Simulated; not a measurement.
**TiPt: stress in a strained cell**

TiPt is deformed so: zz strain of -1 %. What stress and forces result, by LAPW, PAW and all-electron datasets made for the crystal?

Program: an electronic-structure code. Level of theory: DFT PBEsol, scalar-relativistic. These are calculated values, not measurements.

### 1 Starting point

Symmetry: Pm-3m, No. 221, cubic system. Conventional cell: a = 3.192 Å, b = 3.192 Å, c = 3.192 Å, α = 90.00°, β = 90.00°, γ = 90.00°. Ti (site symmetry m-3m) is surrounded by 8 Pt at 2.76 Å. Pt (site symmetry m-3m) is surrounded by 8 Ti at 2.76 Å.

Coordinates:

```
Ti Pt
1.0
     3.19200    0.00000    0.00000
     0.00000    3.19200    0.00000
     0.00000    0.00000    3.19200
Ti Pt
1 1
Cartesian
  1.5960 1.5960 1.5960
  0.0000 0.0000 0.0000
```

Atoms are numbered in the order of the input: Ti1, Pt2.

### 2 The deformed structure

Space group Pm-3m before, P4/mmm after.

### 3 LAPW, all electrons

File input.yaml:

```yaml
crystal:
  lattice:
    - [3.192, 0.0, 0.0]
    - [0.0, 3.192, 0.0]
    - [0.0, 0.0, 3.16008]
  atoms:
    - { symbol: Ti, position: [0.5, 0.5, 0.5] }
    - { symbol: Pt, position: [0.0, 0.0, 0.0] }
kpoints:
  mp_grid: { grid: [10, 10, 10] }
  band_path:
    path:
      - [0.0, 0.0, 0.0]
      - [0.0, 0.5, 0.0]
      - [0.5, 0.5, 0.0]
      - [0.0, 0.0, 0.0]
      - [0.0, 0.0, 0.5]
      - [0.0, 0.5, 0.5]
      - [0.5, 0.5, 0.5]
      - [0.0, 0.0, 0.5]
      - [0.0, 0.5, 0.0]
    npoints: 5
scf:
  occupations: { method: fermi_dirac, width: 0.05 }
hamiltonian:
  xc: pbesol
  pseudopotentials: { kind: all_electron, lapw: { basis_error: 0.0005 } }
output:
  forces: true
  stress: true
  eigenvalues: true
```

Launch:

```sh
dft run input.yaml --threads 1 --pin off --max-ram 3072MiB --backend cpu --events-out ev --progress --plain --runs-dir out
```

The program printed:

```text
LAPW: plane waves up to 8.505 Å⁻¹, error target 5.0e-4 eV per atom; small_component_spin mean_spin; Ti in spheres of 1.337 Å, 12 of its electrons in bands, Dirac shells []; Pt in spheres of 1.418 Å, 42 of its electrons in bands, Dirac shells []
Engine: dft
Pseudopotentials: kind: all_electron
Pseudopotential: Ti, LAPW, valence charge 12, Koelling and Harmon's equation, gaussian nucleus
Pseudopotential: Pt, LAPW, valence charge 42, Koelling and Harmon's equation, gaussian nucleus
Functional definition: PBEsol
  exchange = pbesol_x
  correlation = pbesol_c
Crystal: 2 atoms, lattice volume = 32.198 Å³
Basis set: ecut = 275.58606685521875 eV, 341 PW (Γ), exchange–correlation at level 2
Bands: 33, of which v1, the nominal top of the filled ones, is band 27 counted from 1 (26 counted from 0)
Symmetry: 16 space group operations
Space group: P4/mmm (ITA 123), of the structure as read, at distance tolerance 3.2e-5 Å
k-points: 126 of 1000
Non-local potential: Ti, projectors of the file, none
Non-local potential: Pt, projectors of the file, none
Initial density: superposition of atomic densities (chi_scale 0.1, normalization cell, long waves kept (reshape's long-wave potential 0.00 eV rms))
Initial wavefunctions: plane waves of lowest kinetic energy (no species holds an atomic orbital)
Functional: x = pbesol(κ = 0.804, μ = 0.12345679012345678), c = pbesol(β = 0.046)
iter 1 solved again at ethr=1.88e-3 eV; its pass at ethr=1.00e-1 eV (dr2=1.02e0 eV) is discarded
SCF iter   1: F=—  HF=-524028.353607 eV  |F-HF|=—  |Δ(HF+E_count)|=         —  Δρ=4.99e-2  dr2=1.02e0  ethr=1.88e-3  ⟨swp⟩=2.0  Hψ=26846  notcnv=0
preconditioner: auto → Kerker (q_TF=auto, 2.974 Å⁻¹)  [metal: Δε(μ)=0.016 eV  Ē_g=6.388 eV  σ=0.050 eV  W_gap=0.08  n_scr=18 (ndim 8)  ℏωp=24.5 eV  f_vac=0.000  D(μ)=3.36/eV (n_scr^D=32)]
SCF iter   2: F=—  HF=-524028.499959 eV  |F-HF|=—  |Δ(HF+E_count)|=   1.46e-1  Δρ=5.77e-2  dr2=2.01e0  ethr=1.88e-3  ⟨swp⟩=2.6  Hψ=12515  notcnv=0  defer=1
iter 3 solved again at ethr=1.04e-4 eV; its pass at ethr=1.88e-3 eV (dr2=5.62e-2 eV) is discarded
SCF iter   3: F=—  HF=-524027.294885 eV  |F-HF|=—  |Δ(HF+E_count)|=    1.21e0  Δρ=1.22e-2  dr2=5.62e-2  ethr=1.04e-4  ⟨swp⟩=2.0  Hψ=21066  notcnv=0
SCF iter   4: F=—  HF=-524027.276474 eV  |F-HF|=—  |Δ(HF+E_count)|=         —  Δρ=5.66e-3  dr2=8.57e-3  ethr=1.04e-4  ⟨swp⟩=2.0  Hψ=12721  notcnv=0
the basis was enlarged: its passes take 339.0 KiB over the memory plan, 1 of 1 planned eigensolver slots
SCF iter   5: F=—  HF=-524027.278404 eV  |F-HF|=—  |Δ(HF+E_count)|=   1.93e-3  Δρ=4.69e-3  dr2=1.22e-2  ethr=1.59e-5  ⟨swp⟩=2.0  Hψ=12369  notcnv=0
SCF iter   6: F=—  HF=-524027.275974 eV  |F-HF|=—  |Δ(HF+E_count)|=   2.43e-3  Δρ=2.46e-3  dr2=3.40e-3  ethr=1.59e-5  ⟨swp⟩=2.0  Hψ=12078  notcnv=0
SCF iter   7: F=—  HF=-524027.275236 eV  |F-HF|=—  |Δ(HF+E_count)|=   7.38e-4  Δρ=5.15e-4  dr2=1.01e-4  ethr=6.30e-6  ⟨swp⟩=2.0  Hψ=12321  notcnv=0
SCF iter   8: F=—  HF=-524027.275220 eV  |F-HF|=—  |Δ(HF+E_count)|=   1.52e-5  Δρ=1.67e-4  dr2=8.48e-6  ethr=1.88e-7  ⟨swp⟩=2.0  Hψ=12371  notcnv=0
SCF iter   9: F=—  HF=-524027.275221 eV  |F-HF|=—  |Δ(HF+E_count)|=   4.28e-7  Δρ=1.01e-4  dr2=6.54e-6  ethr=1.57e-8  ⟨swp⟩=2.0  Hψ=12369  notcnv=0
SCF iter  10: F=—  HF=-524027.275220 eV  |F-HF|=—  |Δ(HF+E_count)|=   1.14e-6  Δρ=4.09e-5  dr2=1.13e-6  ethr=1.21e-8  ⟨swp⟩=2.0  Hψ=12369  notcnv=0
SCF iter  11: F=-524027.275219 eV  HF=-524027.275219 eV  |F-HF|=7.33e-9  |Δ(HF+E_count)|=   2.36e-7  Δρ=4.97e-6  dr2=7.42e-9  ethr=2.09e-9  ⟨swp⟩=2.0  Hψ=12369  notcnv=0
SCF 1 converged in 11 iterations: F = -524027.275219 eV  dr2 = 7.42e-9
NSCF: frozen V_eff on 41 k-points
SCF converged after 11 iterations
Free energy (F): -524027.275219 eV
Harris-Foulkes:  -524027.275219 eV  (|F-HF|=7.33e-9)
Internal energy: -524027.254171 eV  (E = F + TS)
E sigma→0 (E₀):  -524027.264695 eV
Entropy (-TS):   -0.021049 eV (-10.524 meV/atom)
Fermi energy:    21.202674 eV
--- Per-component energies (eV) ---
  E_band       = -3714.415833
  E_kinetic    = 592105.387725
  E_xc         = -10674.495640
  E_electrostatic = -1105458.146256  (all electrons and nuclei)
  E_smearing   = -0.021049  (= −TS)
  E_closure    = 0.000000  (closes the sum)
  E_atoms      = -524011.536745  (free atoms, spherical and without spin; not in F)
  Σ components = -524027.275219   (vs F -524027.275219, Δ=0.00e0)
  Basis errors (estimates in eV, not in F): energy 1.0e-4 per atom: plane waves 8.2e-5 (4.2e-5 summed), levels above the bands 6.4e-65, relativity 3.9e-9, radial functions 2.1e-5, core shells 2.5e-7; eigenvalues (radial functions only) 8.4e-7; not estimated: angular momenta, meshes, grids; target (lapw.basis_error) 5.0e-4; muffin-tin radii Ti 1.337 Å, Pt 1.418 Å
--- Forces (eV/Å), atoms counted from 1 ---
  atom   1  Ti    -0.00000000     0.00000000     0.00000000
  atom   2  Pt    -0.00000000     0.00000000     0.00000000
  max |Σ_I F_I| component: 1.18e-29 eV/Å
--- Stress (GPa, compression-positive) ---
       -7.061751       0.000000       0.000000
        0.000000      -7.061751       0.000000
        0.000000       0.000000      -7.262175
  P = ⅓ Tr σ = -7.1286 GPa (-71.286 kbar)
--- Band table (eV; the first three rows and the last of 126) ---
  k-point 0: bands = ["-282.2069", "-282.2051", "-282.2051", "-282.1900", "-282.1894", "-77.5997", "-46.1604", "-46.1487", "-46.1487", "-46.1477", "-46.1390", "-46.1390", "-46.1387", "-36.1701", "-31.7534", "-31.7534", "-31.7519", "-12.4360", "-12.4360", "-12.4210", "12.5177", "15.5904", "15.5928", "18.1987", "18.2629", "18.2629", "21.8106", "21.8905", "23.4485", "23.4485", "23.4546", "28.5644", "28.5644"]
  k-point 1: bands = ["-282.2069", "-282.2051", "-282.2051", "-282.1900", "-282.1894", "-77.5995", "-46.1604", "-46.1487", "-46.1487", "-46.1477", "-46.1390", "-46.1390", "-46.1387", "-36.1691", "-31.7566", "-31.7529", "-31.7529", "-12.4383", "-12.4353", "-12.4353", "12.7109", "15.6669", "15.7185", "18.2163", "18.2163", "18.2461", "21.7493", "21.8635", "23.1372", "23.1372", "23.3753", "28.0102", "29.1198"]
  k-point 2: bands = ["-282.2069", "-282.2051", "-282.2051", "-282.1900", "-282.1894", "-77.5992", "-46.1604", "-46.1487", "-46.1487", "-46.1477", "-46.1390", "-46.1390", "-46.1388", "-36.1665", "-31.7688", "-31.7516", "-31.7516", "-12.4835", "-12.4334", "-12.4334", "13.2603", "15.8835", "16.0671", "18.0976", "18.0976", "18.3767", "21.3654", "21.9607", "22.4962", "22.4962", "23.1618", "26.3010", "30.4817"]
  k-point 125: bands = ["-282.2069", "-282.2051", "-282.2051", "-282.1900", "-282.1894", "-77.5957", "-46.1605", "-46.1486", "-46.1486", "-46.1476", "-46.1392", "-46.1392", "-46.1390", "-36.1283", "-31.7990", "-31.7933", "-31.7933", "-12.5642", "-12.5626", "-12.5626", "16.4739", "16.4739", "16.5154", "19.2319", "19.2319", "19.2609", "19.7918", "19.8433", "23.4028", "23.4495", "25.1077", "29.3713", "29.4518"]
```

Run time: 50 s. Hardware: 1 thread of Arm Neoverse V2, shared host; peak memory 0.6 GiB.

In short: pressure -7.13 GPa; no gap.

### 4 PAW with frozen cores

File input.yaml:

```yaml
crystal:
  lattice:
    - [3.192, 0.0, 0.0]
    - [0.0, 3.192, 0.0]
    - [0.0, 0.0, 3.16008]
  atoms:
    - { symbol: Ti, position: [0.5, 0.5, 0.5] }
    - { symbol: Pt, position: [0.0, 0.0, 0.0] }
kpoints:
  mp_grid: { grid: [10, 10, 10] }
scf:
  occupations: { method: fermi_dirac, width: 0.05 }
hamiltonian:
  xc: pbesol
  pseudopotentials: { kind: paw }
output:
  forces: true
  stress: true
  eigenvalues: true
  efg: { contact_densities: true }
  write_density: true
  write_potential: true
  elf: true
  volumetric_format: npy
```

Launch:

```sh
dft run input.yaml --threads 1 --pin off --max-ram 3072MiB --backend cpu --events-out ev --progress --plain --runs-dir out
```

The program printed:

```text
Pt: output.efg is read without spin–orbit coupling, which moves field gradients at and beside such atoms by some per cent and up to a factor of two; PAW files take it under magnetization.noncollinear and magnetization.spin_orbit
[... 1 set-up line as earlier in the session ...]
Pseudopotentials: kind: paw
Pseudopotential: Ti, paw, valence charge 12, recommended cutoff 420 eV (normal)
Pseudopotential: Pt, paw, valence charge 18, recommended cutoff 420 eV (normal)
[... 3 set-up lines as earlier in the session ...]
Crystal: 2 atoms, lattice volume = 32.198 Å³
Basis set: ecut = 420 eV, 619 PW (Γ), exchange–correlation on 48×48×48 points (8 copies of the dense FFT grid, shifted against one another)
Bands: 19, of which v1, the nominal top of the filled ones, is band 15 counted from 1 (14 counted from 0)
[... 2 set-up lines as earlier in the session ...]
k-points: 126 of 1000
Non-local potential: Ti, projectors of the file, l = 0: 3, l = 1: 2, l = 2: 3, l = 3: 1
Non-local potential: Pt, projectors of the file, l = 0: 3, l = 1: 2, l = 2: 2, l = 3: 1
PAW form: soft (Blöchl's): semilocal exchange-correlation on the pseudo side does not see the compensation charge
PAW frozen core: Ti, regenerated for the run's functional, and the local potential with it (the file was generated under x = pbe(κ = 0.804, μ = 0.2195149727645171), c = pbe(β = 0.06672455060314922))
PAW frozen core: Pt, regenerated for the run's functional, and the local potential with it (the file was generated under x = pbe(κ = 0.804, μ = 0.2195149727645171), c = pbe(β = 0.06672455060314922))
PAW one-centre angular grid: Ti, 590 points (default); XC on 64 Gauss nodes
PAW one-centre angular grid: Pt, 590 points (default); XC on 64 Gauss nodes
Initial density: superposition of atomic densities (neutral atoms: chi_scale 0, normalization atom), corrected by the library's trained network
Initial wavefunctions: pseudopotential atomic-orbital guess
[... 1 set-up line as earlier in the session ...]
SCF iter   1: F=—  HF=-14859.278841 eV  |F-HF|=—  |Δ(HF+E_count)|=         —  Δρ=1.04e-2  dr2=3.30e-2  ethr=1.77e-3  ⟨swp⟩=4.3  Hψ=9395  notcnv=0
preconditioner: auto → none  [metal: Δε(μ)=0.005 eV  Ē_g=4.954 eV  σ=0.050 eV  W_gap=0.03  n_scr=6 (ndim 8)  ℏωp=24.5 eV  f_vac=0.000  D(μ)=2.30/eV (n_scr^D=26)  sad-step TF]
SCF iter   2: F=—  HF=-14859.272882 eV  |F-HF|=—  |Δ(HF+E_count)|=   5.96e-3  Δρ=5.47e-3  dr2=1.06e-2  ethr=1.10e-4  ⟨swp⟩=2.0  Hψ=3805  notcnv=0
SCF iter   3: F=—  HF=-14859.270602 eV  |F-HF|=—  |Δ(HF+E_count)|=   2.28e-3  Δρ=5.18e-4  dr2=8.92e-5  ethr=3.54e-5  ⟨swp⟩=2.4  Hψ=4007  notcnv=0
SCF iter   4: F=—  HF=-14859.270586 eV  |F-HF|=—  |Δ(HF+E_count)|=   1.63e-5  Δρ=1.58e-4  dr2=6.34e-6  ethr=2.97e-7  ⟨swp⟩=2.3  Hψ=3885  notcnv=0
SCF iter   5: F=—  HF=-14859.270586 eV  |F-HF|=—  |Δ(HF+E_count)|=   1.26e-7  Δρ=3.00e-5  dr2=2.12e-7  ethr=2.11e-8  ⟨swp⟩=2.2  Hψ=3858  notcnv=0
SCF iter   6: F=-14859.270586 eV  HF=-14859.270586 eV  |F-HF|=1.16e-8  |Δ(HF+E_count)|=   2.44e-8  Δρ=7.09e-6  dr2=1.71e-8  ethr=3.33e-10  ⟨swp⟩=8.0  Hψ=15072  notcnv=0
SCF 1 converged in 6 iterations: F = -14859.270586 eV  dr2 = 1.71e-8
SCF converged after 6 iterations
Free energy (F): -14859.270586 eV
Harris-Foulkes:  -14859.270586 eV  (|F-HF|=1.16e-8)
Internal energy: -14859.249556 eV  (E = F + TS)
E sigma→0 (E₀):  -14859.260071 eV
Entropy (-TS):   -0.021030 eV (-10.515 meV/atom)
Fermi energy:    18.406335 eV
--- Per-component energies (eV) ---
  E_band       = -330.334982
  E_kinetic    = 909.264197
  E_local      = -2424.335217  (includes V_loc(G=0)·N_el)
  E_nonlocal   = 210.236157
  E_hartree    = 930.287091
  E_xc         = -357.763282
  E_vxc        = -424.841559  (∫ρ·V_xc dr)
  E_paw        = -10338.202509  (= ΣΔE_a)
  E_vpaw       = -461.230266  (= ΣTr[D̂ρ^β])
  E_aug_tail   = 0.000298  (compensation charges beyond the density's cutoff)
  E_ewald      = -3789.162655
  E_core_change = 0.426365  (= ΣΔE_core)
  E_smearing   = -0.021030  (= −TS)
  E_closure    = 0.000000  (closes the sum)
  Σ components = -14859.270586   (vs F -14859.270586, Δ=0.00e0)
--- Forces (eV/Å), atoms counted from 1 ---
  atom   1  Ti     0.00000000     0.00000000     0.00000000
  atom   2  Pt    -0.00000000     0.00000000     0.00000000
  max |Σ_I F_I| component: 4.34e-30 eV/Å
--- Stress (GPa, compression-positive) ---
       -7.051312       0.000000       0.000000
        0.000000      -7.051312       0.000000
        0.000000       0.000000      -7.243623
  P = ⅓ Tr σ = -7.1154 GPa (-71.154 kbar)
--- PAW observables at the nuclei: V_zz in 10²¹ V/m², potentials from the cell's mean, atoms counted from 1 ---
  atom   1  Ti V_zz =    -0.072057   η = 0.0000   by run symmetry: allowed
            electrostatic potential = -2537.615688 V   contact ρ = 56641.504674 e/Å³
  atom   2  Pt V_zz =    -0.161931   η = 0.0000   by run symmetry: allowed
            electrostatic potential = -16121.310074 V   contact ρ = 12069560.218548 e/Å³
--- Band table (eV; the first three rows and the last of 126) ---
  k-point 0: bands = ["-80.4064", "-38.9662", "-34.5594", "-34.5594", "-34.5580", "-15.2306", "-15.2306", "-15.2154", "9.7228", "12.7945", "12.7968", "15.4011", "15.4652", "15.4652", "19.0132", "19.0930", "20.6518", "20.6518", "20.6578"]
  k-point 1: bands = ["-80.4062", "-38.9652", "-34.5627", "-34.5589", "-34.5589", "-15.2327", "-15.2299", "-15.2299", "9.9160", "12.8710", "12.9225", "15.4187", "15.4187", "15.4485", "18.9520", "19.0661", "20.3408", "20.3408", "20.5787"]
  k-point 2: bands = ["-80.4059", "-38.9626", "-34.5749", "-34.5576", "-34.5576", "-15.2779", "-15.2281", "-15.2281", "10.4656", "13.0875", "13.2711", "15.3002", "15.3002", "15.5791", "18.5686", "19.1635", "19.7002", "19.7002", "20.3655"]
  k-point 125: bands = ["-80.4024", "-38.9244", "-34.6050", "-34.5993", "-34.5993", "-15.3586", "-15.3572", "-15.3572", "13.6774", "13.6774", "13.7189", "16.4366", "16.4366", "16.4655", "16.9937", "17.0451", "20.6066", "20.6536", "22.3134"]
```

Run time: 6.6 s. Hardware: 1 thread of Arm Neoverse V2, shared host; peak memory 0.43 GiB.

This run gives: pressure -7.12 GPa; no gap; Vzz Ti1 -0.07 (η = 0.00), Pt2 -0.16 (η = 0.00) (10²¹ V/m²).

Density in a lattice plane of the grid's cell (edges 3.19 and 3.16 Å, at 0.000 of the third edge), which holds Pt.

Ten even steps from ' ' (0.15 e/Å³) to '@' (12.09 e/Å³):
```
@@%%%%**==--..                      ..--==**%%%%
%%##**++--::..                      ..::--++**##
**++==--::..                          ..::--==++
------::..                              ..::----
........                                  ......
                                                
                                                
                                                
                                                
                                                
                                                
                                                
                                                
                                                
........                                  ......
------::..                              ..::----
**++==--::..                          ..::--==++
%%##**++--::..                      ..::--++**##
@@%%%%**==--..                      ..--==**%%%%
@@@@%%##++--..                      ..--++##%%@@
```
Columns run along the first of these edges and rows up along the second, over one cell in 24 and 20 even steps from the bottom left corner. Atoms in the plane (fractional): Pt at (0.00, 0.00).

ELF in the same plane.

Ten even steps from ' ' (0.22) to '@' (0.68):
```
@@@@@@@@%%##++--..................--++##%%@@@@@@
@@@@@@@@##**==::..................::==**##@@@@@@
@@@@%%%%**++--::..................::--++**%%%%@@
%%####**==--::::::::::::::::::::::::::--==**####
++++====--::::::::::::::::::::::::::::::--====++
----::::::::::::----::::::::::----::::::::::::--
..........::::----::::......::::----::::........
........::::::::::::..........::::::::::::......
........::::::::::....      ....::::::::::......
  ........::::::::..          ..::::::::........
........::::::::::....      ....::::::::::......
........::::::::::::..........::::::::::::......
..........::::----::::......::::----::::........
----::::::::::::----::::::::::----::::::::::::--
++++====--::::::::::::::::::::::::::::::--====++
%%####**==--::::::::::::::::::::::::::--==**####
@@@@%%%%**++--::..................::--++**%%%%@@
@@@@@@@@##**==::..................::==**##@@@@@@
@@@@@@@@%%##++--..................--++##%%@@@@@@
@@@@@@@@@@##++--::....      ....::--++##@@@@@@@@
```
Columns run along the first of these edges and rows up along the second, over one cell in 24 and 20 even steps from the bottom left corner. Atoms in the plane (fractional): Pt at (0.00, 0.00).

Both are smooth fields of the valence electrons: close to the nuclei they are not physical.

(Part 1 of 2 ends here.)
